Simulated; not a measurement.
**Ni (Fm-3m): which magnetic order lies lowest**

Whether the element takes this structure at low temperature is a separate question.

Program: an electronic-structure code. Level of theory: DFT PBE, scalar-relativistic, plane waves, PAW. These are calculated values, not measurements.

### Step 1. Starting point

It takes space group Fm-3m (No. 225, cubic). The conventional cell has a = 3.524 Å, b = 3.524 Å, c = 3.524 Å, α = 90.00°, β = 90.00°, γ = 90.00°. Around Ni (site symmetry m-3m) lie 12 Ni at 2.49 Å.

Coordinates:

```
CELL_PARAMETERS angstrom
0.00000 1.76194 1.76194
1.76194 0.00000 1.76194
1.76194 1.76194 0.00000
ATOMIC_POSITIONS crystal
Ni 0.00000 0.00000 0.00000
```

At PBE, an earlier run found -0.89 GPa for this cell of 10.940 Å³/atom (22×22×22 mesh).

### Step 2. Ferromagnetic, larger cell

The input, input.yaml:

```yaml
crystal:
  lattice:
    - [0.0, 1.761935, -1.761935]
    - [0.0, 1.761935, 1.761935]
    - [3.52387, 0.0, 0.0]
  atoms:
    - { symbol: Ni, position: [0.0, 0.0, 0.0], spin: 0.8 }
    - { symbol: Ni, position: [0.5, 0.5, 0.5], spin: 0.8 }
basis:
  ecutwfc: 420
  ecutrho_ratio: 4
kpoints:
  mp_grid: { grid: [14, 14, 10] }
hamiltonian:
  xc: pbe
scf:
  occupations: { method: gaussian, width: 0.05 }
  lower_state_search: "off"
output:
  forces: true
  stress: true
  eigenvalues: true
  populations: true
magnetization:
  spin_polarized: true
```

The run is started by

```bash
$ dft run input.yaml --threads 4 --pin off --max-ram 10240MiB --backend cpu --events-out ev --progress --plain --runs-dir out
```

The log of the run:

```text
Warning: RAYON_NUM_THREADS=4 ignored (pool sized by the plan → 4); use --threads N
Engine: dft, aarch64-unknown-linux-gnu
Pseudopotentials: kind: paw
Pseudopotential: Ni, paw, valence charge 18, recommended cutoff 420 eV (normal), Ni.paw
Functional definition: PBE
  parameter kappa = 0.804
  parameter beta = 0.06672455060314922
  exchange = pbe_x(kappa = kappa, mu = beta*pi^2/3)
  correlation = pbe_c(beta = beta)
Crystal: 2 atoms, lattice volume = 21.879 Å³
Basis set: ecut = 420 eV, 403 PW (Γ), exchange–correlation on 36×36×48 points (8 copies of the dense FFT grid, shifted against one another)
Bands: 23, of which v1, the nominal top of the filled ones, is band 18 counted from 1 (17 counted from 0)
Symmetry: 32 space group operations
Space group: Fm-3m (ITA 225), of the structure as read, at distance tolerance 2.8e-5 Å
Magnetic group: BNS 225.116 (UNI 1618), of the structure as read, at distance tolerance 2.8e-5 Å
k-points: 216 of 1960
Non-local potential: Ni, projectors of the file, l = 0: 3, l = 1: 2, l = 2: 3, l = 3: 1
PAW form: soft (Blöchl's): semilocal exchange-correlation on the pseudo side does not see the compensation charge
PAW one-centre angular grid: Ni, 590 points (default); XC on 64 Gauss nodes
Initial density: superposition of atomic densities (chi_scale 0.1, normalization cell)
Starting moments: Σ|m| = 1.6 μB on 2 of 2 sites
Initial wavefunctions: pseudopotential atomic-orbital guess
Functional: x = pbe(κ = 0.804, μ = 0.2195149727645171), c = pbe(β = 0.06672455060314922)
iter 1 solved again at ethr=2.78e-4 eV; its pass at ethr=3.10e-3 eV (dr2=1.00e-1 eV) is discarded
SCF iter   1: F=—  HF=-11679.401433 eV  |F-HF|=—  |Δ(HF+E_count)|=         —  Δρ=2.19e-2 (↑1.70e-2 ↓2.19e-2)  dr2=9.99e-2  dr2_m=1.71e-2  M=1.283 μB ∫|m|=1.352 μB  β_m=0.30  ethr=2.78e-4  ⟨swp⟩=1.0  Hψ=49832  notcnv=0
preconditioner: auto → none  [metal: Δε(μ)=0.002 eV  Ē_g=9.986 eV  σ=0.050 eV  W_gap=0.03  n_scr=6 (ndim 8)  ℏωp=35.5 eV  f_vac=0.000  D(μ)=4.07/eV (n_scr^D=66)  sad-step TF]
SCF iter   2: F=—  HF=-11679.419996 eV  |F-HF|=—  |Δ(HF+E_count)|=   1.86e-2  Δρ=1.39e-2 (↑9.93e-3 ↓1.39e-2)  dr2=2.72e-2  dr2_m=9.64e-3  M=1.275 μB ∫|m|=1.368 μB  β_m=0.30  ethr=2.77e-4  ⟨swp⟩=2.9  Hψ=15968  notcnv=0
SCF iter   3: F=—  HF=-11679.428806 eV  |F-HF|=—  |Δ(HF+E_count)|=   8.81e-3  Δρ=8.44e-3 (↑6.08e-3 ↓8.44e-3)  dr2=9.47e-3  dr2_m=5.74e-3  M=1.261 μB ∫|m|=1.373 μB  β_m=0.30  ethr=7.56e-5  ⟨swp⟩=3.0  Hψ=16229  notcnv=0
SCF iter   4: F=—  HF=-11679.431986 eV  |F-HF|=—  |Δ(HF+E_count)|=   3.18e-3  Δρ=4.26e-3 (↑4.26e-3 ↓4.16e-3)  dr2=5.06e-4  dr2_m=3.39e-3  M=1.253 μB ∫|m|=1.381 μB  β_m=0.30  ethr=2.63e-5  ⟨swp⟩=2.5  Hψ=17648  notcnv=0
SCF iter   5: F=—  HF=-11679.435571 eV  |F-HF|=—  |Δ(HF+E_count)|=   3.58e-3  Δρ=3.50e-3 (↑3.03e-3 ↓3.50e-3)  dr2=3.41e-5  dr2_m=2.13e-3  M=1.252 μB ∫|m|=1.392 μB  β_m=1.00  ethr=1.40e-6  ⟨swp⟩=2.0  Hψ=18773  notcnv=0
SCF iter   6: F=—  HF=-11679.439085 eV  |F-HF|=—  |Δ(HF+E_count)|=   3.51e-3  Δρ=1.82e-3 (↑6.21e-4 ↓1.82e-3)  dr2=1.57e-4  dr2_m=2.90e-4  M=1.241 μB ∫|m|=1.413 μB  β_m=1.00  ethr=9.46e-8  ⟨swp⟩=2.4  Hψ=18507  notcnv=0
SCF iter   7: F=—  HF=-11679.439732 eV  |F-HF|=—  |Δ(HF+E_count)|=   6.47e-4  Δρ=1.18e-3 (↑2.30e-4 ↓1.18e-3)  dr2=1.67e-4  dr2_m=5.19e-5  M=1.240 μB ∫|m|=1.421 μB  β_m=1.00  ethr=9.46e-8  ⟨swp⟩=2.0  Hψ=15065  notcnv=0
SCF iter   8: F=—  HF=-11679.440305 eV  |F-HF|=—  |Δ(HF+E_count)|=   5.73e-4  Δρ=1.02e-3 (↑4.74e-4 ↓1.02e-3)  dr2=1.58e-4  dr2_m=1.88e-5  M=1.242 μB ∫|m|=1.426 μB  β_m=1.00  ethr=9.46e-8  ⟨swp⟩=2.1  Hψ=14256  notcnv=0
SCF iter   9: F=—  HF=-11679.440634 eV  |F-HF|=—  |Δ(HF+E_count)|=   3.29e-4  Δρ=1.04e-3 (↑6.57e-4 ↓1.04e-3)  dr2=1.91e-4  dr2_m=9.84e-6  M=1.244 μB ∫|m|=1.428 μB  β_m=1.00  ethr=9.46e-8  ⟨swp⟩=2.3  Hψ=16143  notcnv=0
SCF iter  10: F=—  HF=-11679.441025 eV  |F-HF|=—  |Δ(HF+E_count)|=   3.91e-4  Δρ=5.88e-4 (↑4.47e-4 ↓5.88e-4)  dr2=2.27e-5  dr2_m=9.56e-6  M=1.246 μB ∫|m|=1.431 μB  β_m=1.00  ethr=9.46e-8  ⟨swp⟩=2.0  Hψ=17748  notcnv=0
SCF iter  11: F=—  HF=-11679.441157 eV  |F-HF|=—  |Δ(HF+E_count)|=   1.32e-4  Δρ=6.41e-4 (↑4.65e-4 ↓6.41e-4)  dr2=4.12e-5  dr2_m=4.76e-6  M=1.247 μB ∫|m|=1.433 μB  β_m=1.00  ethr=6.30e-8  ⟨swp⟩=2.0  Hψ=13769  notcnv=0
SCF iter  12: F=—  HF=-11679.441264 eV  |F-HF|=—  |Δ(HF+E_count)|=   1.07e-4  Δρ=6.24e-4 (↑5.31e-4 ↓6.24e-4)  dr2=3.13e-5  dr2_m=5.12e-6  M=1.249 μB ∫|m|=1.435 μB  β_m=1.00  ethr=6.30e-8  ⟨swp⟩=2.0  Hψ=13715  notcnv=0
SCF iter  13: F=—  HF=-11679.441321 eV  |F-HF|=—  |Δ(HF+E_count)|=   5.71e-5  Δρ=6.25e-4 (↑5.31e-4 ↓6.25e-4)  dr2=3.59e-5  dr2_m=4.11e-6  M=1.250 μB ∫|m|=1.437 μB  β_m=1.00  ethr=6.30e-8  ⟨swp⟩=1.1  Hψ=9977  notcnv=0
SCF iter  14: F=—  HF=-11679.441361 eV  |F-HF|=—  |Δ(HF+E_count)|=   3.97e-5  Δρ=6.73e-4 (↑5.92e-4 ↓6.73e-4)  dr2=4.61e-5  dr2_m=2.82e-6  M=1.251 μB ∫|m|=1.438 μB  β_m=1.00  ethr=6.30e-8  ⟨swp⟩=1.0  Hψ=9912  notcnv=0
SCF iter  15: F=—  HF=-11679.441382 eV  |F-HF|=—  |Δ(HF+E_count)|=   2.08e-5  Δρ=5.70e-4 (↑4.99e-4 ↓5.70e-4)  dr2=3.69e-5  dr2_m=1.97e-6  M=1.252 μB ∫|m|=1.439 μB  β_m=0.30  ethr=6.30e-8  ⟨swp⟩=1.0  Hψ=9920  notcnv=0
Mixer restart at iter 15: flushing history
spin-set hold released at iteration 15 (site moments contracting): the magnetisation degrees of freedom join the quasi-Newton model from the next iteration; the mixer history was flushed
SCF iter  16: F=—  HF=-11679.441397 eV  |F-HF|=—  |Δ(HF+E_count)|=   1.49e-5  Δρ=3.81e-4 (↑3.76e-4 ↓3.81e-4)  dr2=1.29e-5  dr2_m=2.79e-6  M=1.253 μB ∫|m|=1.440 μB  β_m=0.57  ethr=6.30e-8  ⟨swp⟩=2.3  Hψ=14042  notcnv=0
SCF iter  17: F=—  HF=-11679.441432 eV  |F-HF|=—  |Δ(HF+E_count)|=   3.49e-5  Δρ=6.79e-4 (↑1.98e-4 ↓6.79e-4)  dr2=8.29e-5  dr2_m=1.35e-5  M=1.256 μB ∫|m|=1.443 μB  β_m=0.47  ethr=3.57e-8  ⟨swp⟩=2.0  Hψ=17373  notcnv=0
SCF iter  18: F=—  HF=-11679.441419 eV  |F-HF|=—  |Δ(HF+E_count)|=   1.30e-5  Δρ=2.07e-4 (↑2.07e-4 ↓1.85e-4)  dr2=1.67e-7  dr2_m=7.47e-6  M=1.256 μB ∫|m|=1.444 μB  β_m=0.67  ethr=3.57e-8  ⟨swp⟩=2.0  Hψ=17311  notcnv=0
SCF iter  19: F=—  HF=-11679.441420 eV  |F-HF|=—  |Δ(HF+E_count)|=   1.78e-6  Δρ=4.81e-5 (↑9.65e-6 ↓4.81e-5)  dr2=2.27e-7  dr2_m=1.46e-7  M=1.258 μB ∫|m|=1.447 μB  β_m=0.84  ethr=2.78e-10  ⟨swp⟩=5.1  Hψ=43962  notcnv=0
SCF iter  20: F=-11679.441420 eV  HF=-11679.441420 eV  |F-HF|=2.62e-9  |Δ(HF+E_count)|=   1.18e-8  Δρ=9.79e-6 (↑3.92e-6 ↓9.79e-6)  dr2=1.03e-8  dr2_m=5.89e-9  M=1.259 μB ∫|m|=1.447 μB  ethr=2.78e-10  ⟨swp⟩=2.7  Hψ=33006  notcnv=0
SCF 1 converged in 20 iterations: F = -11679.441420 eV  dr2 = 1.03e-8
SCF converged after 20 iterations
Magnetization: 1.2587 μB (18.6294 up, 17.3706 down)
Absolute magnetization: 1.4489 μB (∫|ρ↑−ρ↓|, with the PAW one-centre terms)
Spin contamination: 0.0144 ħ² per cell (⟨S²⟩ above its minimum at these occupations)
Per-site moments (μB) at R_I (Å): [(0.6693339769031884, 1.0278478538706837), (0.6693339769031884, 1.0278478538706837)]
Free energy (F): -11679.441420 eV
Harris-Foulkes:  -11679.441420 eV  (|F-HF|=2.62e-9)
Internal energy: -11679.436962 eV  (E = F + TS)
E sigma→0 (E₀):  -11679.439191 eV
Entropy (-TS):   -0.004458 eV (-2.229 meV/atom)
Fermi energy:    18.073015 eV
--- Per-component energies (eV) ---
  E_band       = -572.672874
  E_kinetic    = 563.996170
  E_local      = -6892.019510  (includes V_loc(G=0)·N_el)
  E_nonlocal   = 1271.149108
  E_hartree    = 2876.476848
  E_xc         = -169.495891
  E_vxc        = -218.557275  (∫ρ·V_xc dr)
  E_paw        = -3259.342005  (= ΣΔE_a)
  E_vpaw       = -1050.207020  (= ΣTr[D̂ρ^β])
  E_aug_tail   = 0.001208  (compensation charges beyond the density's cutoff)
  E_ewald      = -6070.202889
  E_smearing   = -0.004458  (= −TS)
  E_closure    = 0.000000  (closes the sum)
  Σ components = -11679.441420   (vs F -11679.441420, Δ=0.00e0)
--- Forces (eV/Å), atoms counted from 1 ---
  atom   1  Ni     0.00000000     0.00000000     0.00000000
  atom   2  Ni    -0.00000000     0.00000000    -0.00000000
  max |Σ_I F_I| component: 7.49e-30 eV/Å
--- Stress (GPa, compression-positive) ---
       -0.969721      -0.000000       0.000000
       -0.000000      -1.010708       0.000000
        0.000000      -0.000000      -1.010708
  P = ⅓ Tr σ = -0.9970 GPa (-9.970 kbar)
--- Band table (eV; the first three rows and the last of 432) ---
  k-point 0 ↑: bands = ["-85.6063", "-85.5628", "-46.0698", "-45.9455", "-45.9455", "-45.8673", "-45.8652", "-45.8652", "8.9735", "13.3895", "13.8429", "15.6081", "15.6081", "15.6089", "16.7951", "16.7978", "17.5086", "17.5731", "17.5731", "20.4043", "27.1568", "32.7434", "32.7434"]
  k-point 1 ↑: bands = ["-85.6053", "-85.5639", "-46.0650", "-45.9435", "-45.9435", "-45.8725", "-45.8672", "-45.8672", "9.1036", "13.3963", "13.8829", "15.5621", "15.6445", "15.6445", "16.7518", "16.8146", "17.4907", "17.5080", "17.5080", "19.7426", "28.0494", "32.9442", "32.9442"]
  k-point 2 ↑: bands = ["-85.6022", "-85.5670", "-46.0511", "-45.9378", "-45.9378", "-45.8873", "-45.8729", "-45.8729", "9.4888", "13.3811", "13.9997", "15.4273", "15.7527", "15.7527", "16.6295", "16.8638", "17.3263", "17.3263", "17.4389", "18.4066", "30.1000", "33.5290", "33.5290"]
  k-point 215 ↓: bands = ["-84.7182", "-84.7182", "-45.1880", "-45.1880", "-45.1880", "-45.1880", "-45.1247", "-45.1247", "14.6584", "14.6584", "15.5804", "15.5804", "15.5804", "15.5804", "17.2931", "17.2931", "18.4602", "18.4602", "25.8691", "25.8691", "25.8691", "25.8691", "28.0900"]
--- Löwdin populations: 2 sites ---
  site symbol       q [e]    m [muB]
     0     Ni     17.7783     0.6600
     1     Ni     17.7783     0.6600
  spilling = 0.012316 (of n_electrons = 36.000000)
```

Wall time 7.7 s (4 threads of Arm Neoverse V1, shared host); peak memory 0.43 GiB.

This gives: volume 10.940 Å³/atom, pressure -1.00 GPa, a metal on this mesh, moments in the atoms' spheres Ni 0.67 μB.

### Step 3. Antiferromagnetic, propagation vector (1, 0, 0)

input.yaml, as its differences from that of step 2:

```diff
@@ -7,3 +7,3 @@
     - { symbol: Ni, position: [0.0, 0.0, 0.0], spin: 0.8 }
-    - { symbol: Ni, position: [0.5, 0.5, 0.5], spin: 0.8 }
+    - { symbol: Ni, position: [0.5, 0.5, 0.5], spin: -0.8 }
 basis:
```

The run is started by

```bash
$ dft run input.yaml --threads 4 --pin off --max-ram 10240MiB --backend cpu --events-out ev --progress --plain --runs-dir out
```

The log of the run:

```text
Warning: RAYON_NUM_THREADS=4 ignored (pool sized by the plan → 4); use --threads N
[... 8 set-up lines as earlier in the session ...]
Crystal: 2 atoms, lattice volume = 21.879 Å³
Basis set: ecut = 420 eV, 403 PW (Γ), exchange–correlation on 36×36×48 points (8 copies of the dense FFT grid, shifted against one another)
Bands: 23, of which v1, the nominal top of the filled ones, is band 18 counted from 1 (17 counted from 0)
Symmetry: 16 space group operations
Space group: P4/mmm (ITA 123), of the structure as read, at distance tolerance 2.8e-5 Å
Magnetic group: BNS 123.350 (UNI 1010), of the structure as read, at distance tolerance 2.8e-5 Å
k-points: 216 of 1960
[... 4 set-up lines as earlier in the session ...]
Starting moments: Σ|m| = 1.6 μB on 2 of 2 sites
Starting magnetic order: antiferromagnet; a translation exchanges its spin sublattices: spin-degenerate at every k-point
[... 2 set-up lines as earlier in the session ...]
iter 1 solved again at ethr=3.26e-4 eV; its pass at ethr=3.10e-3 eV (dr2=1.17e-1 eV) is discarded
SCF iter   1: F=—  HF=-11679.237629 eV  |F-HF|=—  |Δ(HF+E_count)|=         —  Δρ=4.61e-2 (↑4.61e-2 ↓4.61e-2)  dr2=1.17e-1  dr2_m=3.58e-1  M=0.000 μB ∫|m|=0.869 μB  β_m=0.30  ethr=3.26e-4  ⟨swp⟩=1.0  Hψ=25053  notcnv=0
preconditioner: auto → none  [metal: Δε(μ)=0.005 eV  Ē_g=9.973 eV  σ=0.050 eV  W_gap=0.05  n_scr=6 (ndim 8)  ℏωp=35.5 eV  f_vac=0.000  D(μ)=5.86/eV (n_scr^D=122)  sad-step TF]
SCF iter   2: F=—  HF=-11679.269214 eV  |F-HF|=—  |Δ(HF+E_count)|=   3.16e-2  Δρ=3.65e-2 (↑3.65e-2 ↓3.65e-2)  dr2=3.04e-2  dr2_m=2.47e-1  M=0.000 μB ∫|m|=0.802 μB  β_m=0.30  ethr=3.25e-4  ⟨swp⟩=3.0  Hψ=8048  notcnv=0
SCF iter   3: F=—  HF=-11679.288071 eV  |F-HF|=—  |Δ(HF+E_count)|=   1.89e-2  Δρ=2.97e-2 (↑2.97e-2 ↓2.97e-2)  dr2=1.04e-2  dr2_m=1.72e-1  M=0.000 μB ∫|m|=0.745 μB  β_m=0.30  ethr=8.44e-5  ⟨swp⟩=3.0  Hψ=8145  notcnv=0
SCF iter   4: F=—  HF=-11679.298263 eV  |F-HF|=—  |Δ(HF+E_count)|=   1.02e-2  Δρ=2.44e-2 (↑2.44e-2 ↓2.44e-2)  dr2=5.45e-4  dr2_m=1.19e-1  M=0.000 μB ∫|m|=0.698 μB  β_m=0.30  ethr=2.90e-5  ⟨swp⟩=2.5  Hψ=8675  notcnv=0
SCF iter   5: F=—  HF=-11679.307263 eV  |F-HF|=—  |Δ(HF+E_count)|=   9.00e-3  Δρ=2.03e-2 (↑2.03e-2 ↓2.03e-2)  dr2=1.02e-5  dr2_m=8.26e-2  M=0.000 μB ∫|m|=0.658 μB  β_m=0.30  ethr=1.51e-6  ⟨swp⟩=2.1  Hψ=9440  notcnv=0  defer=3
SCF iter   6: F=—  HF=-11679.313388 eV  |F-HF|=—  |Δ(HF+E_count)|=   6.13e-3  Δρ=1.70e-2 (↑1.70e-2 ↓1.70e-2)  dr2=1.26e-4  dr2_m=5.78e-2  M=0.000 μB ∫|m|=0.625 μB  β_m=0.30  ethr=2.83e-8  ⟨swp⟩=2.4  Hψ=9365  notcnv=0  defer=3
SCF iter   7: F=—  HF=-11679.317549 eV  |F-HF|=—  |Δ(HF+E_count)|=   4.16e-3  Δρ=1.42e-2 (↑1.42e-2 ↓1.42e-2)  dr2=5.07e-5  dr2_m=4.07e-2  M=0.000 μB ∫|m|=0.596 μB  β_m=0.30  ethr=2.83e-8  ⟨swp⟩=2.2  Hψ=9210  notcnv=0  defer=4
SCF iter   8: F=—  HF=-11679.320366 eV  |F-HF|=—  |Δ(HF+E_count)|=   2.82e-3  Δρ=1.20e-2 (↑1.20e-2 ↓1.20e-2)  dr2=2.40e-5  dr2_m=2.88e-2  M=0.000 μB ∫|m|=0.572 μB  β_m=0.30  ethr=2.83e-8  ⟨swp⟩=2.1  Hψ=9112  notcnv=0  defer=7
Mixer restart at iter 8: flushing history
spin-set hold released at iteration 8 (site moments contracting): the magnetisation degrees of freedom join the quasi-Newton model from the next iteration; the mixer history was flushed
SCF iter   9: F=—  HF=-11679.322282 eV  |F-HF|=—  |Δ(HF+E_count)|=   1.92e-3  Δρ=1.01e-2 (↑1.01e-2 ↓1.01e-2)  dr2=1.50e-6  dr2_m=2.04e-2  M=0.000 μB ∫|m|=0.551 μB  β_m=0.41  ethr=2.83e-8  ⟨swp⟩=2.1  Hψ=9021  notcnv=0  defer=7
SCF iter  10: F=—  HF=-11679.326242 eV  |F-HF|=—  |Δ(HF+E_count)|=   3.96e-3  Δρ=4.15e-3 (↑4.15e-3 ↓4.15e-3)  dr2=5.20e-4  dr2_m=3.23e-3  M=0.000 μB ∫|m|=0.478 μB  β_m=0.48  ethr=4.16e-9  ⟨swp⟩=3.1  Hψ=13505  notcnv=0  defer=8
SCF iter  11: F=—  HF=-11679.326794 eV  |F-HF|=—  |Δ(HF+E_count)|=   5.52e-4  Δρ=8.16e-4 (↑8.16e-4 ↓8.16e-4)  dr2=1.32e-4  dr2_m=7.41e-5  M=0.000 μB ∫|m|=0.432 μB  β_m=0.59  ethr=4.16e-9  ⟨swp⟩=3.1  Hψ=13233  notcnv=0  defer=11
SCF iter  12: F=—  HF=-11679.326833 eV  |F-HF|=—  |Δ(HF+E_count)|=   3.91e-5  Δρ=3.99e-4 (↑3.99e-4 ↓3.99e-4)  dr2=4.91e-6  dr2_m=2.82e-5  M=0.000 μB ∫|m|=0.427 μB  β_m=0.79  ethr=4.16e-9  ⟨swp⟩=2.6  Hψ=9570  notcnv=0  defer=14
SCF iter  13: F=—  HF=-11679.326881 eV  |F-HF|=—  |Δ(HF+E_count)|=   4.78e-5  Δρ=6.30e-5 (↑6.30e-5 ↓6.30e-5)  dr2=6.19e-7  dr2_m=5.19e-7  M=0.000 μB ∫|m|=0.419 μB  β_m=0.90  ethr=4.16e-9  ⟨swp⟩=2.1  Hψ=8869  notcnv=0  defer=14
SCF iter  14: F=—  HF=-11679.326882 eV  |F-HF|=—  |Δ(HF+E_count)|=   9.76e-7  Δρ=2.76e-5 (↑2.76e-5 ↓2.76e-5)  dr2=1.41e-7  dr2_m=4.85e-8  M=0.000 μB ∫|m|=0.418 μB  β_m=0.82  ethr=1.72e-9  ⟨swp⟩=2.2  Hψ=7276  notcnv=0  defer=14
iter 15 did not close the SCF: its close was put off for a magnetic moment that had not settled (scf_convergence_deferred on its scf_iter line)
SCF iter  15: F=-11679.326882 eV  HF=-11679.326882 eV  |F-HF|=7.11e-9  |Δ(HF+E_count)|=   4.91e-9  Δρ=6.48e-6 (↑6.48e-6 ↓6.48e-6)  dr2=1.01e-8  dr2_m=2.29e-9  M=0.000 μB ∫|m|=0.418 μB  β_m=0.83  ethr=2.78e-10  ⟨swp⟩=5.6  Hψ=19015  notcnv=0
SCF iter  16: F=-11679.326882 eV  HF=-11679.326882 eV  |F-HF|=2.31e-10  |Δ(HF+E_count)|=  5.31e-10  Δρ=1.64e-6 (↑1.64e-6 ↓1.64e-6)  dr2=1.90e-10  dr2_m=4.38e-10  M=0.000 μB ∫|m|=0.418 μB  ethr=2.80e-11  ⟨swp⟩=2.0  Hψ=15278  notcnv=0
SCF 1 converged in 16 iterations: F = -11679.326882 eV  dr2 = 1.90e-10
SCF converged after 16 iterations
Magnetization: 0.0000 μB (18.0000 up, 18.0000 down)
Absolute magnetization: 0.4181 μB (∫|ρ↑−ρ↓|, with the PAW one-centre terms)
Spin contamination: 0.1986 ħ² per cell (⟨S²⟩ above its minimum at these occupations)
Per-site moments (μB) at R_I (Å): [(0.20582081912304634, 1.0278478538706837), (-0.20582081912304634, 1.0278478538706837)]
Free energy (F): -11679.326882 eV
Harris-Foulkes:  -11679.326882 eV  (|F-HF|=2.31e-10)
Internal energy: -11679.318429 eV  (E = F + TS)
E sigma→0 (E₀):  -11679.322655 eV
Entropy (-TS):   -0.008453 eV (-4.227 meV/atom)
Fermi energy:    17.860618 eV
--- Per-component energies (eV) ---
  E_band       = -571.610251
  E_kinetic    = 564.395489
  E_local      = -6893.905594  (includes V_loc(G=0)·N_el)
  E_nonlocal   = 1271.681915
  E_hartree    = 2877.958893
  E_xc         = -169.458151
  E_vxc        = -218.508030  (∫ρ·V_xc dr)
  E_paw        = -3259.789299  (= ΣΔE_a)
  E_vpaw       = -1051.191631  (= ΣTr[D̂ρ^β])
  E_aug_tail   = 0.001208  (compensation charges beyond the density's cutoff)
  E_ewald      = -6070.202889
  E_smearing   = -0.008453  (= −TS)
  E_closure    = -0.000000  (closes the sum)
  Σ components = -11679.326882   (vs F -11679.326882, Δ=0.00e0)
--- Forces (eV/Å), atoms counted from 1 ---
  atom   1  Ni     0.00000000     0.00000000     0.00000000
  atom   2  Ni     0.00000000    -0.00000000     0.00000000
  max |Σ_I F_I| component: 6.31e-30 eV/Å
--- Stress (GPa, compression-positive) ---
       -2.313504      -0.000000       0.000000
       -0.000000      -1.698264       0.000000
        0.000000       0.000000      -1.698264
  P = ⅓ Tr σ = -1.9033 GPa (-19.033 kbar)
--- Band table (eV; the first three rows and the last of 432) ---
  k-point 0 ↑: bands = ["-85.2646", "-85.0120", "-45.6756", "-45.6107", "-45.6107", "-45.3982", "-45.3275", "-45.3275", "8.9513", "13.5713", "14.1564", "16.0068", "16.0068", "16.0325", "17.1108", "17.1132", "17.8433", "18.0378", "18.0378", "20.3780", "27.2877", "32.7453", "32.7453"]
  k-point 1 ↑: bands = ["-85.2645", "-85.0122", "-45.6720", "-45.6102", "-45.6102", "-45.4021", "-45.3280", "-45.3280", "9.0815", "13.5722", "14.1970", "15.9844", "16.0438", "16.0438", "17.0681", "17.1279", "17.8252", "17.9700", "17.9700", "19.7435", "28.1592", "32.9490", "32.9490"]
  k-point 2 ↑: bands = ["-85.2640", "-85.0127", "-45.6623", "-45.6087", "-45.6087", "-45.4128", "-45.3295", "-45.3295", "9.4671", "13.5345", "14.3148", "15.8466", "16.1535", "16.1535", "16.9392", "17.1773", "17.7730", "17.7811", "17.7811", "18.4614", "30.1793", "33.5417", "33.5417"]
  k-point 215 ↓: bands = ["-85.2406", "-84.9918", "-45.7076", "-45.7076", "-45.6098", "-45.4371", "-45.4371", "-45.4242", "14.4536", "14.5188", "15.2297", "15.2297", "15.3482", "15.3482", "16.9065", "17.1517", "17.8127", "18.2691", "25.7739", "25.7739", "25.7910", "25.7910", "28.0037"]
--- Löwdin populations: 2 sites ---
  site symbol       q [e]    m [muB]
     0     Ni     17.7809     0.1973
     1     Ni     17.7809    -0.1973
  spilling = 0.012172 (of n_electrons = 36.000000)
```

Run time: 4 s. Hardware: 4 threads of Arm Neoverse V1, shared host; peak memory 0.43 GiB.

This gives: volume 10.940 Å³/atom, pressure -1.90 GPa, no gap, moments in the atoms' spheres Ni 0.21, -0.21 μB.

In this order, neighbours among magnetic atoms: 4 of 12 parallel, 6 of 6 parallel (shell by shell, nearest first).

(Continued in part 2 of 2.)
